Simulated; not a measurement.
# TbAuO3: a trial structure relaxed, part 2 of 2

Aim: relax a trial structure of TbAuO3 and see where it ends.

DFT PBE, scalar-relativistic, plane waves, PAW; 4f electrons in the core of a trivalent norm-conserving potential. Earlier steps stand in the parts before.

### Step 5. Relaxing again on a mesh for the new cell

File input.yaml:

```yaml
crystal:
  lattice:
    - [4.4205035577, 0.0, 0.0]
    - [0.0, 4.4205035577, 0.0]
    - [0.0, 0.0, 4.4205035577]
  atoms:
    - { symbol: Tb, position: [0.5, 0.5, 0.5] }
    - { symbol: Au, position: [0.0, 0.0, 0.0], spin: 0.16 }
    - { symbol: O, position: [0.5, 0.0, 0.5], spin: 0.68 }
    - { symbol: O, position: [0.0, 0.5, 0.5], spin: 0.68 }
    - { symbol: O, position: [0.5, 0.5, 0.0], spin: 0.68 }
basis:
  ecutwfc: 690
kpoints:
  mp_grid: { grid: [8, 8, 8] }
hamiltonian:
  xc: pbe
  pseudopotentials:
    kind: paw
    paw: { Tb: "pseudopotentials/pbe/nc/lanthanide_3plus/Tb.nc.paw" }
scf:
  occupations: { method: gaussian, width: 0.1 }
output:
  forces: true
  stress: true
  eigenvalues: true
  populations: true
  write_density: true
  write_potential: true
  elf: true
  volumetric_format: npy
magnetization:
  spin_polarized: true
relax:
  adjacent_minimum: "off"
  f_tol: 0.01
  max_steps: 80
  cell: { stress_tol: 0.05 }
```

Run with:

```console
dft run input.yaml --threads 1 --pin off --max-ram 2560MiB --backend cpu --events-out ev --progress --plain --runs-dir out
```

What it wrote, shortened:

```text
Warning: RAYON_NUM_THREADS=1 ignored (pool sized by the plan → 1); use --threads N
Tb: read from a norm-conserving record beside PAW files; such a site has no one-centre terms, and under a hybrid no exact exchange with its core (scaled_semilocal), whatever hamiltonian.pseudopotentials.frozen_core_exchange says
[...]
Pseudopotentials: kind: paw
Pseudopotential: Tb, nc, valence charge 11, recommended cutoff 680.284656 eV (normal), <dir>
Pseudopotential: Au, paw, valence charge 19, recommended cutoff 420 eV (normal), Au.paw
Pseudopotential: O, paw, valence charge 6, recommended cutoff 420 eV (normal), O.paw
Functional definition: PBE
[...]
Crystal: 5 atoms, lattice volume = 86.380 Å³
Basis set: ecut = 690 eV, 3575 PW (Γ), exchange–correlation on 80×80×80 points (8 copies of the dense FFT grid, shifted against one another)
[...]
--- Relaxed structure (2 steps of the walk, 2 accepted, 1 SCFs on fresh bases) ---
  F+E_penalty+E_count = -16008.82652031 eV   max|allowed force component| = 4.036e-30 eV/Å   (the final SCF, on the basis selected at the relaxed cell)
  cell:  # Å, volume = 86.1233 Å³
    - [4.416114023204708, -6.419766481290786e-35, 4.81482486096809e-35]
    - [-4.81482486096809e-35, 4.416114023204708, 0.0]
    - [4.81482486096809e-35, 0.0, 4.416114023204708]
  atoms:
    - { symbol: Tb, position: [0.5, 0.5, 0.5] }
    - { symbol: Au, position: [2.5528190670126834e-38, 4.1128751635204336e-38, -2.481907426262331e-38] }
    - { symbol: O, position: [0.5, -2.2691725040111994e-38, 0.5] }
    - { symbol: O, position: [-8.793043453043749e-38, 0.5, 0.5] }
    - { symbol: O, position: [0.5, 0.5, 3.5455820375182926e-39] }
--- Löwdin populations: 5 sites ---
  site symbol       q [e]    m [muB]
     0     Tb     10.1545    -0.1207
     1     Au     18.2662     0.0859
     2      O      6.4858     0.6871
     3      O      6.4858     0.6871
     4      O      6.4858     0.6871
  spilling = 0.002540 (of n_electrons = 48.000000)
```

It took 1.7 min on 1 thread of Arm Neoverse V1, shared host; peak memory 0.55 GiB.

Relaxation path:

| step | energy from step 1 (eV/cell) | largest force component (eV/Å) | pressure (GPa) | volume (Å³) |
| --- | --- | --- | --- | --- |
| 1 | 0.0000 | 0.0000 | -0.21 | 86.38 |
| 2 | -0.0002 | 0.0000 | -0.02 | 86.12 |
| 3 | -0.0002 | 0.0000 | -0.02 | 86.12 |

Step 1 is the start. Step 3 repeats the geometry before it on a plane-wave basis chosen anew for that cell, so its energy need not be comparable with the rows above.

|  | before | after | change |
| --- | --- | --- | --- |
| a (Å) | 4.421 | 4.416 | -0.1 % |
| b (Å) | 4.421 | 4.416 | -0.1 % |
| c (Å) | 4.421 | 4.416 | -0.1 % |
| volume (Å³/atom) | 17.28 | 17.22 | -0.3 % |
| shortest distance (Å) | 2.210 | 2.208 | -0.1 % |
| space group (0.01 Å) | Pm-3m | Pm-3m | same |

The run keeps the 48 symmetry operations of the start, so it could not have lowered the symmetry.

Per atom:

```
atom  moment in the atom's sphere (μB)  Löwdin electrons
 Tb1                             -0.01             10.15
 Au2                              0.14             18.27
  O3                              0.61              6.49
  O4                              0.61              6.49
  O5                              0.61              6.49
```

Density in a lattice plane of the grid's cell (edges 4.42 and 4.42 Å, at 0.500 of the third edge), which holds Tb and O.

Ten even steps from ' ' (0.02 e/Å³) to '@' (7.18 e/Å³):
```
                ..::++##%%##++::..              
                  ..--==++==--..                
                    ....::....                  
                                                
                                                
                    ..........                  
......            ..::------::..            ....
====::..        ..::----------::..        ..::==
%%##++::..    ..::----::::::----::..    ..::++##
@@@@**--..    ..::----......----::..    ..--**@@
%%##++::..    ..::----::::::----::..    ..::++##
====::..        ..::----------::..        ..::==
......            ..::------::..            ....
                    ..........                  
                                                
                                                
                    ....::....                  
                  ..--==++==--..                
                ..::++##%%##++::..              
                ..--**%%@@%%**--..              
```
Columns run along the first of these edges and rows up along the second, over one cell in 24 and 20 even steps from the bottom left corner. Atoms in the plane (fractional): Tb at (0.50, 0.50), O at (1.00, 0.50), O at (0.50, 0.00).

ELF in the same plane.

Ten even steps from '0' (0.02) to '9' (0.86):
```
000001478987678987410000
000001368999999986310000
000000136789998763100000
111000012344544321000011
443210000112221100001234
777531002456765420013577
999852025899999852025899
899973148998889984137999
579983259974247995238997
368984269961016996248986
579983259974247995238997
899973148998889984137999
999852025899999852025899
777531002456765420013577
443210000112221100001234
111000012344544321000011
000000136789998763100000
000001368999999986310000
000001478987678987410000
000002478875357887420000
```
Columns run along the first of these edges and rows up along the second, over one cell in 24 and 20 even steps from the bottom left corner. Atoms in the plane (fractional): Tb at (0.50, 0.50), O at (1.00, 0.50), O at (0.50, 0.00).

Both are smooth fields of the valence electrons: close to the nuclei they are not physical.

Spin density (up less down) in a lattice plane of the grid's cell (edges 4.42 and 4.42 Å, at 0.500 of the third edge), which holds Tb and O.

Values in e/Å³, 12 rows by 12 columns:
```
0.00 0.00 0.00 0.01 0.07 0.26 0.31 0.26 0.07 0.01 0.00 0.00
0.00 0.00 0.00 0.00 0.01 0.03 0.04 0.03 0.01 0.00 0.00 0.00
0.02 0.01 0.00 0.00 0.00 0.00 0.00 0.00 0.00 0.00 0.00 0.01
0.13 0.07 0.01 0.00 0.00 0.00 0.00 0.00 0.00 0.00 0.01 0.07
0.70 0.26 0.03 0.00 0.00 0.00 0.00 0.00 0.00 0.00 0.03 0.26
0.92 0.31 0.04 0.00 0.00 0.00 0.00 0.00 0.00 0.00 0.04 0.31
0.70 0.26 0.03 0.00 0.00 0.00 0.00 0.00 0.00 0.00 0.03 0.26
0.13 0.07 0.01 0.00 0.00 0.00 0.00 0.00 0.00 0.00 0.01 0.07
0.02 0.01 0.00 0.00 0.00 0.00 0.00 0.00 0.00 0.00 0.00 0.01
0.00 0.00 0.00 0.00 0.01 0.03 0.04 0.03 0.01 0.00 0.00 0.00
0.00 0.00 0.00 0.01 0.07 0.26 0.31 0.26 0.07 0.01 0.00 0.00
0.00 0.00 0.00 0.02 0.13 0.70 0.92 0.70 0.13 0.02 0.00 0.00
```
Columns run along the first of these edges and rows up along the second, over one cell in 12 and 12 even steps from the bottom left corner. Atoms in the plane (fractional): Tb at (0.50, 0.50), O at (1.00, 0.50), O at (0.50, 0.00).

The highest ELF values outside the cores: 0.87 in the shell around O, 0.6 Å from O.

### Step 6. Outcome

What follows sums up all 2 parts. Changes of volume or cell count from the first structure of part 1.

| quantity | value |
| --- | --- |
| symmetry at the end (tolerance 0.05 Å) | space group Pm-3m (No. 221) |
| conventional cell | a = 4.416 Å, b = 4.416 Å, c = 4.416 Å, α = 90.00°, β = 90.00°, γ = 90.00° |
| volume | 17.22 Å³/atom |
| energy over the elements (uncorrected; H, N, O, F and Cl as molecules) | -0.83 eV/atom |
| gap on the mesh | none (metal) |
| total moment | 2.01 μB/cell |

The space group Pm-3m (No. 221) is kept, and the volume per atom grows by 7.7 % from the first guess. It lies below the elements, which doesn't yet make it stable: competing phases were not computed in this session. No finished test with a distortion of lower symmetry is shown, so the end may be a saddle point. Spin-orbit coupling is left out for Au, Tb. The lanthanide's 4f electrons sit in the core of its potential, so it is trivalent by construction and shows no f bands or moments. Other magnetic orders were not searched.

